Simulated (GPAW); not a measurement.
NbTe:

```xyz
2
Lattice="3.7030 0.0000 0.0000 -1.8515 3.2069 0.0000 0.0000 0.0000 3.6942" Properties=species:S:1:pos:R:3 pbc="T T T"
Te    1.8515    1.0690    0.0000
Nb    0.0000    0.0000    1.8471
```

The cell comes from a database or a generator and needn't be the stable form of this composition.

```yaml
Program: GPAW 26.7.0
Task: relaxation of cell and atoms
Functional: PBE
Dispersion: D4
Potentials_or_basis: GPAW PAW data sets (gpaw-data 1.2.1)
Cutoff: 600 eV
Basis: pw
k_mesh: 6 × 6 × 5
Occupations: fermi-dirac, width 0.05 eV
Spin: no spin polarisation
```

At the start: pressure -4.7 GPa; volume 21.93 Å³/atom.

Problem. Where does the relaxation end?

Solution. Over 5 steps the energy falls by 13.6 meV/atom and the volume is 21.09 Å³/atom (-3.8 %); space group P-6m2 (No. 187, to 0.05 Å).

Step by step:
```
step  energy change (eV)  largest force (eV/Å)  pressure (GPa)  volume (Å³)
   1              0.0000                0.0000           -4.73        43.87
   2             -0.0149                0.0000           -3.15        43.26
   3             -0.0262                0.0000            0.18        42.11
   4             -0.0265                0.0000            0.04        42.15
   5             -0.0273                0.0000           -0.23        42.18
```

Final structure:
```
CELL_PARAMETERS angstrom
3.64327 0.00000 0.00000
-1.82164 3.15517 0.00000
0.00000 0.00000 3.66967
ATOMIC_POSITIONS crystal
Te 0.66667 0.33333 0.00000
Nb 0.00000 0.00000 0.50000
```

Caveat: the real-space grid changes only in steps as the cell moves; pairwise dispersion overbinds metals, which lowers pressure and volume.

Run time: the PBE+D4 cell relaxation behind this (2 atoms in its input) took 70 s of wall time on one thread of Arm Neoverse V2. The host was shared with other jobs, which can slow a run.
